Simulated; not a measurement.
Runs of the program on Si2Ru. The structure is cubic, space group Fm-3m (No. 225). The conventional cell has a = 5.683 Å, b = 5.683 Å, c = 5.683 Å, α = 90.00°, β = 90.00°, γ = 90.00°. Around Ru (site symmetry m-3m) lie 8 Si at 2.46 Å. Around Si (site symmetry -43m) lie 4 Ru at 2.46 Å. The cell comes from a database or a generator and needn't be the stable form of this composition.

```tsv
task	level	cutoff (eV)	points for each segment of the path	gap on the mesh (eV)	pressure (GPa)
single point	PBE0	420	-	none	-6.6
single point	r2SCAN50	500	-	none	-13.3
band structure	HSE06	420	4	none	-6.3
band structure	HSE03	420	4	none	(a)
single point	HF	420	-	none	(b)
```

Alike in all rows: potentials or basis built-in PAW; no spin polarisation; cell as given; k mesh 4 × 4 × 4; smearing fermi-dirac 0.05 eV; the mesh is coarse, so values aren't converged.

Estimate the missing entries.

(a) -5.7; (b) -5.9.

Caveats: all runs use coarse meshes; the PAW data sets come from PBE, with cores solved anew for the run's functional, which leaves a small shift of forces and pressure; the thresholds are loose for stress.

A k mesh can miss the band edges, and the runs leave out spin-orbit coupling on Ru.

A gap of «none» marks a metal or a gap under the smearing width.

Wall-clock times with 3 atoms in the input: PBE0 single point, 10 s; HF single point, 14 s; r2SCAN50 single point, 16 s; HSE06 band structure, 2.1 min; HSE03 band structure, 2.3 min. They ran on 2 threads of Arm Neoverse V1 or Intel Xeon Platinum 8259CL (Skylake/Cascade Lake). This isn't a like-for-like benchmark. The hosts were shared with other jobs. The program was a development build.
